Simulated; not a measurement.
# SiGe₂H (doublet): one geometry, many settings at a displaced geometry (v1)

What do other methods and options give for SiGe₂H (doublet) at this geometry, and how long do they take?

Method: the settings change from run to run; program: unnamed code, Gaussian basis.

27 further runs of the same task are left out: 1 for a known fault of the program, 14 that didn't finish, 12 set aside as unsound or not needed. Runs told in other sessions of the task aren't counted.

### 1 The geometry

The geometry is a PBE0/def2-TZVP stationary point (not a proven minimum) with its atoms shifted at random (size 0.040 Å). No spin-orbit coupling is included. The filled d shell of Ge may be among the frozen orbitals whatever the setting's name suggests.

4 atoms, charge 0, spin multiplicity 2.

Atoms are counted from 1 here; the program's logs count them from 0.

Bond lengths: Ge1–Si2 2.390 Å, Ge1–Ge3 2.582 Å, Si2–Ge3 2.178 Å, Si2–H4 1.488 Å. Angles: Si2–Ge1–Ge3 51.8°, Ge1–Si2–Ge3 68.7°, Ge1–Si2–H4 128.1°, Ge3–Si2–H4 163.2°, Ge1–Ge3–Si2 59.6°.

### 2 BCCD/cc-pVDZ

Contents of in.yaml:

```yaml
crystal:
  periodic: [false, false, false]
  atoms:
    - {symbol: Ge, position_ang: [-0.019178, -0.269675, 1.331679]}
    - {symbol: Si, position_ang: [-0.020011, 1.548429, -0.219292]}
    - {symbol: Ge, position_ang: [0.027953, -0.370718, -1.247919]}
    - {symbol: H, position_ang: [-0.074824, 3.005897, 0.074017]}
basis:
  gaussian: {orbitals: cc-pVDZ}
magnetization: {spin_polarized: true, initial_magnetization: 1}
hamiltonian: {xc: {name: PBE0}}
correlation: {method: bccd, electrons: outside_noble_gas, diis_vectors: 1}
```

Run with:

```sh
$ dft run in.yaml --threads 1 --pin off --events-out ev --progress --plain --max-ram 2393MiB
```

The program printed, shortened:

```text
Functional definition: PBE0
  name "PBE0"
  cite "Adamo & Barone, J. Chem. Phys. 110, 6158 (1999) doi:10.1063/1.478522"
  cite "Perdew, Burke & Ernzerhof, Phys. Rev. Lett. 77, 3865 (1996) doi:10.1103/PhysRevLett.77.3865"
  parent pbe
[...]
885 factors; integrals over basis functions are off by at most 1.1e-3 eV
[...]
mean field -120909.67336183 eV, -4443.3485405272 hartree, gradient 5.0e-6 eV, S^2 0.758030; 4 other end points of the search recorded, 0 dependent functions left out
33 core orbitals not correlated: weight in the atoms' cores, before any rotation towards them, 0.999 or more for the frozen orbitals, at most 0.000 for the correlated occupied ones
reference -120821.31530999 eV, -4440.1014420133 hartree; 7, 6 occupied and 37, 38 virtual orbitals, 885 factors
second order -7.03208282 eV of doubles, -0.24648597 eV of singles
cycle   1  -7.37812827 eV  change   -1.1e-1 eV  update   9.8e-2
[...]
cycle  37  -7.71699897 eV  change    2.2e-6 eV  update   1.5e-5
Total energy: -120829.03230896 eV, -4440.3850364947 hartree
```

Wall time 17 s (1 thread of Arm Neoverse V2, shared host).

From the report: ⟨S²⟩ of the determinant 0.758 (pure doublet: 0.75); correlation -7.7170 eV; largest double amplitude 0.08.

### 3 CCSD/STO-3G

in.yaml: that of step 2 with these lines changed.

```diff
@@ -8,5 +8,6 @@
 basis:
-  gaussian: {orbitals: cc-pVDZ}
+  gaussian: {orbitals: STO-3G}
 magnetization: {spin_polarized: true, initial_magnetization: 1}
-hamiltonian: {xc: {name: PBE0}}
-correlation: {method: bccd, electrons: outside_noble_gas, diis_vectors: 1}
+hamiltonian: {xc: {name: r2SCAN}}
+correlation: {method: ccsd, electrons: all}
+scf: {lower_state_search: off}
```

Launched as before.

The program printed, shortened:

```text
Functional definition: r2SCAN
  name "r2SCAN"
  cite "Furness, Kaplan, Ning, Perdew & Sun, J. Phys. Chem. Lett. 11, 8208 (2020) doi:10.1021/acs.jpclett.0c02405"
  cite "Furness, Kaplan, Ning, Perdew & Sun, J. Phys. Chem. Lett. 11, 9248 (2020) doi:10.1021/acs.jpclett.0c03077"
  parent r2scan
[...]
459 factors; integrals over basis functions are off by at most 2.1e-5 eV
[...]
mean field -119534.58835182 eV, -4392.8150984754 hartree, gradient 7.8e-6 eV, S^2 0.753818; 0 other end points of the search recorded, 0 dependent functions left out
reference -119441.60557506 eV, -4389.3980444553 hartree; 40, 39 occupied and 6, 7 virtual orbitals, 459 factors
second order -5.62544754 eV of doubles, -2.58352605 eV of singles
cycle   1  -6.21491648 eV  change     1.9e0 eV  update   2.1e-1
[...]
cycle  15  -7.91105197 eV  change   -2.2e-5 eV  update   4.5e-5
Total energy: -119449.51662703 eV, -4389.6887702529 hartree
Checks for a lower state left out: stability, starts, cluster_reference, orbital_swaps, neighbouring_geometries, increment
```

Run time: 11 s. Hardware: 1 thread of Arm Neoverse V2, shared host; peak memory 0.33 GiB.

From the report: ⟨S²⟩ of the determinant 0.754 (pure doublet: 0.75); correlation -7.9111 eV; T1 0.049; largest double amplitude 0.14. The orbitals are Kohn-Sham ones, so correlation energy and T1 don't compare with those on Hartree-Fock orbitals.

### 4 CASCI(5,3)/STO-3G

Contents of in.yaml:

```yaml
crystal:
  periodic: [false, false, false]
  atoms:
    - {symbol: Ge, position_ang: [-0.019178, -0.269675, 1.331679]}
    - {symbol: Si, position_ang: [-0.020011, 1.548429, -0.219292]}
    - {symbol: Ge, position_ang: [0.027953, -0.370718, -1.247919]}
    - {symbol: H, position_ang: [-0.074824, 3.005897, 0.074017]}
basis:
  gaussian: {orbitals: STO-3G, point_charges: [{charge: -1.00, position_ang: [4.882, 0.099, -0.084]}]}
magnetization: {spin_polarized: false, initial_magnetization: 1}
correlation: {active_space: {window: {electrons: 5, orbitals: 3}, fixed_orbitals: true, states: [{multiplicity: 2, weights: [1, 1, 0.5]}], root: 0}}
```

Launched as before.

The program printed:

```text
Functional definition: HF
  name "HF"
  cite "Fock, Z. Phys. 61, 126 (1930) doi:10.1007/BF01340294"
  parent pbe
  exchange = exact_x
  correlation = 0
651 factors; integrals over basis functions are off by at most 3.7e-8 eV
mean field evaluation 1: about -119444.3323 eV, gradient 1.2e1 eV
mean field evaluation 2: about -119444.3414 eV, gradient 1.2e1 eV
mean field evaluation 4: about -119445.2979 eV, gradient 1.5e0 eV
mean field evaluation 8: about -119445.3728 eV, gradient 1.9e-1 eV
mean field evaluation 16: about -119444.9652 eV, gradient 3.6e0 eV
mean field evaluation 32: about -119445.0549 eV, gradient 4.0e0 eV
mean field -119445.37822498 eV, -4389.5366867827 hartree, gradient 2.3e-6 eV, S^2 0.750000; 8 other end points of the search recorded, 0 dependent functions left out
reference -119445.37822498 eV, -4389.5366867827 hartree; 40, 39 occupied and 6, 7 virtual orbitals, 651 factors
state -119445.37822498 eV, -4389.5366867827 hartree
state -119444.52849696 eV, -4389.5054598540 hartree
state -119444.22421989 eV, -4389.4942778779 hartree
Total energy: -119445.37822498 eV, -4389.5366867827 hartree
```

It took 2.8 s on 1 thread of Arm Neoverse V2, shared host.

From the report: 3 determinants; active occupations (of the averaged states) 1.80, 1.60, 1.60. With so small a space the active step adds no correlation: the energy is the mean field's.

### 5 CCSDT on UHF/STO-3G

Contents of in.yaml:

```yaml
crystal:
  periodic: [false, false, false]
  atoms:
    - {symbol: Ge, position_ang: [-0.019178, -0.269675, 1.331679]}
    - {symbol: Si, position_ang: [-0.020011, 1.548429, -0.219292]}
    - {symbol: Ge, position_ang: [0.027953, -0.370718, -1.247919]}
    - {symbol: H, position_ang: [-0.074824, 3.005897, 0.074017]}
basis:
  gaussian: {orbitals: STO-3G}
magnetization: {spin_polarized: true, initial_magnetization: 1}
correlation: {method: ccsdt, electrons: outside_noble_gas}
scf: {lower_state_search: off}
```

Launched as before.

The program printed, shortened:

```text
Functional definition: HF
  name "HF"
  cite "Fock, Z. Phys. 61, 126 (1930) doi:10.1007/BF01340294"
  parent pbe
[...]
651 factors; integrals over basis functions are off by at most 3.7e-8 eV
[...]
mean field -119445.47390867 eV, -4389.5402030935 hartree, gradient 1.4e-6 eV, S^2 1.097113; 0 other end points of the search recorded, 0 dependent functions left out
33 core orbitals not correlated, not the lowest: weight in the atoms' cores, before any rotation towards them, 0.933 or more for the frozen orbitals, at most 0.105 for the correlated occupied ones
reference -119445.47390867 eV, -4389.5402030935 hartree; 7, 6 occupied and 6, 7 virtual orbitals, 651 factors
second order -2.84763747 eV of doubles, -0.00000000 eV of singles
cycle   1  -3.28977236 eV  change   -4.4e-1 eV  update   1.3e-1
[...]
cycle  23  -4.18491836 eV  change   -5.0e-7 eV  update   9.3e-7
Total energy: -119449.65882703 eV, -4389.6939960066 hartree
Checks for a lower state left out: stability, starts, cluster_reference, orbital_swaps, neighbouring_geometries, increment
```

Wall time 1.4 s (1 thread of Arm Neoverse V2, shared host).

From the report: ⟨S²⟩ of the determinant 1.097 (pure doublet: 0.75); correlation -4.1849 eV; T1 0.081; largest double amplitude 0.13.

### 6 CCSD(T) on ROHF/6-31G

in.yaml: that of step 5 with these lines changed.

```diff
@@ -8,5 +8,5 @@
 basis:
-  gaussian: {orbitals: STO-3G}
-magnetization: {spin_polarized: true, initial_magnetization: 1}
-correlation: {method: ccsdt, electrons: outside_noble_gas}
+  gaussian: {orbitals: 6-31G}
+magnetization: {spin_polarized: false, initial_magnetization: 1}
+correlation: {method: ccsd_t, electrons: outside_noble_gas}
 scf: {lower_state_search: off}
```

The command is unchanged.

The program printed, shortened:

```text
Functional definition: HF
  name "HF"
  cite "Fock, Z. Phys. 61, 126 (1930) doi:10.1007/BF01340294"
  parent pbe
[...]
673 factors; integrals over basis functions are off by at most 3.1e-4 eV
[...]
mean field -120803.46884763 eV, -4439.4455966182 hartree, gradient 4.1e-6 eV, S^2 0.750000; 0 other end points of the search recorded, 0 dependent functions left out
33 core orbitals not correlated: weight in the atoms' cores, before any rotation towards them, 0.999 or more for the frozen orbitals, at most 0.001 for the correlated occupied ones
reference -120803.46884763 eV, -4439.4455966182 hartree; 7, 6 occupied and 33, 34 virtual orbitals, 673 factors
second order -4.08144084 eV of doubles, -0.06035573 eV of singles
cycle   1  -4.45065922 eV  change   -3.1e-1 eV  update   9.0e-2
[...]
cycle  14  -4.74079840 eV  change    9.6e-7 eV  update   9.5e-6
perturbative correction -0.24892065 eV, -0.0091476651 hartree
Total energy: -120808.45856668 eV, -4439.6289654112 hartree
Checks for a lower state left out: stability, starts, cluster_reference, orbital_swaps, neighbouring_geometries, increment
```

Run time: 2.6 s. Hardware: 1 thread of Arm Neoverse V2, shared host.

From the report: correlation -4.9897 eV; T1 0.045; largest double amplitude 0.10.

### 7 NEVPT2(1,5)/STO-3G

in.yaml: that of step 6 with these lines changed.

```diff
@@ -8,5 +8,4 @@
 basis:
-  gaussian: {orbitals: 6-31G}
+  gaussian: {orbitals: STO-3G}
 magnetization: {spin_polarized: false, initial_magnetization: 1}
-correlation: {method: ccsd_t, electrons: outside_noble_gas}
-scf: {lower_state_search: off}
+correlation: {method: sc_nevpt2, electrons: valence, active_space: {window: {electrons: 1, orbitals: 5}, states: [{multiplicity: 2, weights: [1, 1]}]}}
```

Same command.

The program printed, shortened:

```text
Functional definition: HF
  name "HF"
  cite "Fock, Z. Phys. 61, 126 (1930) doi:10.1007/BF01340294"
  parent pbe
[...]
651 factors; integrals over basis functions are off by at most 3.7e-8 eV
[...]
mean field -119445.24854574 eV, -4389.5319211587 hartree, gradient 2.8e-6 eV, S^2 0.750000; 6 other end points of the search recorded, 0 dependent functions left out
reference -119445.24854574 eV, -4389.5319211587 hartree; 40, 39 occupied and 6, 7 virtual orbitals, 651 factors
state -119445.16645520 eV, -4389.5289043868 hartree
state -119442.76403003 eV, -4389.4406168904 hartree
state -119445.16645520 eV, -4389.5289043868 hartree; corrected -119448.48066305 eV, -4389.6506992789 hartree
state -119442.76403003 eV, -4389.4406168904 hartree; corrected -119445.89418248 eV, -4389.5556478712 hartree
WARN: 3 active orbitals are nearly empty or full. The corrections depend on them more than the energy does, and are more stable in an active space without them
Total energy: -119447.18742277 eV, -4389.6031735751 hartree
```

It took 6 s on 1 thread of Arm Neoverse V2, shared host.

From the report: 5 determinants; active occupations (of the averaged states) 0.50, 0.50, 0.00, 0.00, 0.00. The report marks this result as in doubt.

### 8 CISD/cc-pVDZ

Contents of in.yaml:

```yaml
crystal:
  periodic: [false, false, false]
  atoms:
    - {symbol: Ge, position_ang: [-0.019178, -0.269675, 1.331679]}
    - {symbol: Si, position_ang: [-0.020011, 1.548429, -0.219292]}
    - {symbol: Ge, position_ang: [0.027953, -0.370718, -1.247919]}
    - {symbol: H, position_ang: [-0.074824, 3.005897, 0.074017]}
basis:
  gaussian: {orbitals: cc-pVDZ}
magnetization: {spin_polarized: false, initial_magnetization: 1}
correlation: {active_space: {ras: {orbitals: [6, 1, 37], electrons: 13, max_holes: 2, max_particles: 2}, fixed_orbitals: true}}
accuracy: high
scf: {lower_state_search: full}
```

The command is unchanged.

The program printed, shortened:

```text
Functional definition: HF
  name "HF"
  cite "Fock, Z. Phys. 61, 126 (1930) doi:10.1007/BF01340294"
  parent pbe
[...]
1611 factors; integrals over basis functions are off by at most 4.4e-9 eV
[...]
mean field -120821.82113930 eV, -4440.1200308973 hartree, gradient 9.3e-8 eV, S^2 0.750000; 11 other end points of the search recorded, 0 dependent functions left out
reference -120821.82113930 eV, -4440.1200308973 hartree; 40, 39 occupied and 37, 38 virtual orbitals, 1611 factors
state -120828.42075666 eV, -4440.3625623620 hartree
Total energy: -120828.42075666 eV, -4440.3625623620 hartree
```

It took 21 s on 1 thread of Arm Neoverse V2, shared host; peak memory 0.29 GiB.

From the report: 128,582 determinants.

### 9 CISD/6-31G*

Contents of in.yaml:

```yaml
crystal:
  periodic: [false, false, false]
  atoms:
    - {symbol: Ge, position_ang: [-0.019178, -0.269675, 1.331679]}
    - {symbol: Si, position_ang: [-0.020011, 1.548429, -0.219292]}
    - {symbol: Ge, position_ang: [0.027953, -0.370718, -1.247919]}
    - {symbol: H, position_ang: [-0.074824, 3.005897, 0.074017]}
basis:
  gaussian: {orbitals: "6-31G*"}
magnetization: {spin_polarized: false, initial_magnetization: 1}
correlation: {active_space: {ras: {orbitals: [6, 1, 51], electrons: 13, max_holes: 2, max_particles: 2}, fixed_orbitals: true}}
```

Same command.

The program printed:

```text
Functional definition: HF
  name "HF"
  cite "Fock, Z. Phys. 61, 126 (1930) doi:10.1007/BF01340294"
  parent pbe
  exchange = exact_x
  correlation = 0
817 factors; integrals over basis functions are off by at most 1.0e-3 eV
mean field evaluation 1: about -120806.8488 eV, gradient 8.5e0 eV
mean field evaluation 2: about -120806.8703 eV, gradient 8.5e0 eV
mean field evaluation 4: about -120807.4205 eV, gradient 1.6e0 eV
mean field evaluation 8: about -120807.4433 eV, gradient 3.3e-1 eV
mean field evaluation 16: about -120807.4528 eV, gradient 2.2e-6 eV
mean field evaluation 32: about -120807.4461 eV, gradient 5.8e-1 eV
mean field -120807.45275850 eV, -4439.5920026425 hartree, gradient 2.2e-6 eV, S^2 0.750000; 8 other end points of the search recorded, 0 dependent functions left out
reference -120807.45275850 eV, -4439.5920026425 hartree; 40, 39 occupied and 51, 52 virtual orbitals, 817 factors
state -120813.80483148 eV, -4439.8254370188 hartree
Total energy: -120813.80483148 eV, -4439.8254370188 hartree
```

Run time: 25 s. Hardware: 1 thread of Arm Neoverse V2, shared host.

From the report: 243,634 determinants.

### 10 CCSD(T) on UHF/cc-pVDZ

Contents of in.yaml:

```yaml
crystal:
  periodic: [false, false, false]
  atoms:
    - {symbol: Ge, position_ang: [-0.019178, -0.269675, 1.331679]}
    - {symbol: Si, position_ang: [-0.020011, 1.548429, -0.219292]}
    - {symbol: Ge, position_ang: [0.027953, -0.370718, -1.247919]}
    - {symbol: H, position_ang: [-0.074824, 3.005897, 0.074017]}
basis:
  gaussian: {orbitals: cc-pVDZ}
magnetization: {spin_polarized: true, initial_magnetization: 1}
correlation: {method: ccsd_t, electrons: outside_noble_gas}
accuracy: high
```

The command is unchanged.

The program printed, shortened:

```text
Functional definition: HF
  name "HF"
  cite "Fock, Z. Phys. 61, 126 (1930) doi:10.1007/BF01340294"
  parent pbe
[...]
1611 factors; integrals over basis functions are off by at most 4.4e-9 eV
[...]
mean field -120821.98081265 eV, -4440.1258987851 hartree, gradient 2.0e-8 eV, S^2 0.793349; 19 other end points of the search recorded, 0 dependent functions left out
determinant -120821.98081265 eV, -4440.1258987851 hartree, with singles and doubles -120829.35744879 eV, -4440.3969851628 hartree
determinant -120821.22373593 eV, -4440.0980767287 hartree, with singles and doubles -120828.62462572 eV, -4440.3700544118 hartree
determinant -120820.97245493 eV, -4440.0888423223 hartree, with singles and doubles -120828.09277350 eV, -4440.3505092031 hartree
determinant -120820.44765346 eV, -4440.0695562238 hartree, with singles and doubles -120827.28139436 eV, -4440.3206915699 hartree
[...]
determinant -120819.94438746 eV, -4440.0510615393 hartree, with singles and doubles -120827.04123655 eV, -4440.3118659330 hartree
determinant -120819.87583100 eV, -4440.0485421362 hartree, with singles and doubles -120826.55849766 eV, -4440.2941256063 hartree
determinant -120819.65221365 eV, -4440.0403243500 hartree, with singles and doubles -120826.44523174 eV, -4440.2899631604 hartree
33 core orbitals not correlated: weight in the atoms' cores, before any rotation towards them, 1.000 or more for the frozen orbitals, at most 0.000 for the correlated occupied ones
reference -120821.98081265 eV, -4440.1258987851 hartree; 7, 6 occupied and 37, 38 virtual orbitals, 1611 factors
second order -6.50632929 eV of doubles, -0.00000000 eV of singles
cycle   1  -7.37630844 eV  change    3.3e-4 eV  update   6.1e-3
[...]
cycle  29  -7.38314200 eV  change   4.2e-10 eV  update  7.3e-10
perturbative correction -0.45362010 eV, -0.0166702311 hartree
Total energy: -120829.81757476 eV, -4440.4138944803 hartree
```

Run time: 89 s. Hardware: 1 thread of Arm Neoverse V2, shared host; peak memory 0.35 GiB.

From the report: ⟨S²⟩ of the determinant 0.793 (pure doublet: 0.75); correlation -7.8368 eV; T1 0.037; largest double amplitude 0.09.

### 11 The runs in one table

Where basis and cores are those of an earlier UCCSDT(Q)/cc-pVDZ run (-120829.9080 eV), and the records show the same count of frozen orbitals and kind of state, the miss against it is given; a blank cell means that this couldn't be shown. † marks a result that the program doubts.

```tsv
level	correlated	functions	energy (eV)	from UCCSDT(Q) (meV)	time
BCCD/cc-pVDZ (on PBE0 orbitals)	outside noble gas	77	-120829.0323	875.7	17 s
CCSD/STO-3G (on r2SCAN orbitals)	all	46	-119449.5166		11 s
CASCI(5,3)/STO-3G (lowest root of an average, beside a point charge)		46	-119445.3782		2.8 s
CCSDT on UHF/STO-3G	outside noble gas	46	-119449.6588		1.4 s
CCSD(T) on ROHF/6-31G	outside noble gas	73	-120808.4586		2.6 s
NEVPT2(1,5)/STO-3G (mean of several states) †	valence	46	-119447.1874		6 s
CISD/cc-pVDZ	outside noble gas	77	-120828.4208	1487.3	21 s
CISD/6-31G*	outside noble gas	91	-120813.8048		25 s
CCSD(T) on UHF/cc-pVDZ	outside noble gas	77	-120829.8176	90.4	89 s
```

### 12 Summary of results

| quantity | value |
| --- | --- |
| runs | 9 |
| quickest | CCSDT on UHF/STO-3G, 1.4 s |
| slowest | CCSD(T) on UHF/cc-pVDZ, 89 s |

CCSD(T) on UHF/cc-pVDZ took 65 times as long as CCSDT on UHF/STO-3G; the jobs differ in more than the method. Among the correlated runs with a miss given, it spans +90 to +1487 meV. Cores frozen from Kohn-Sham orbitals shift the total energy.
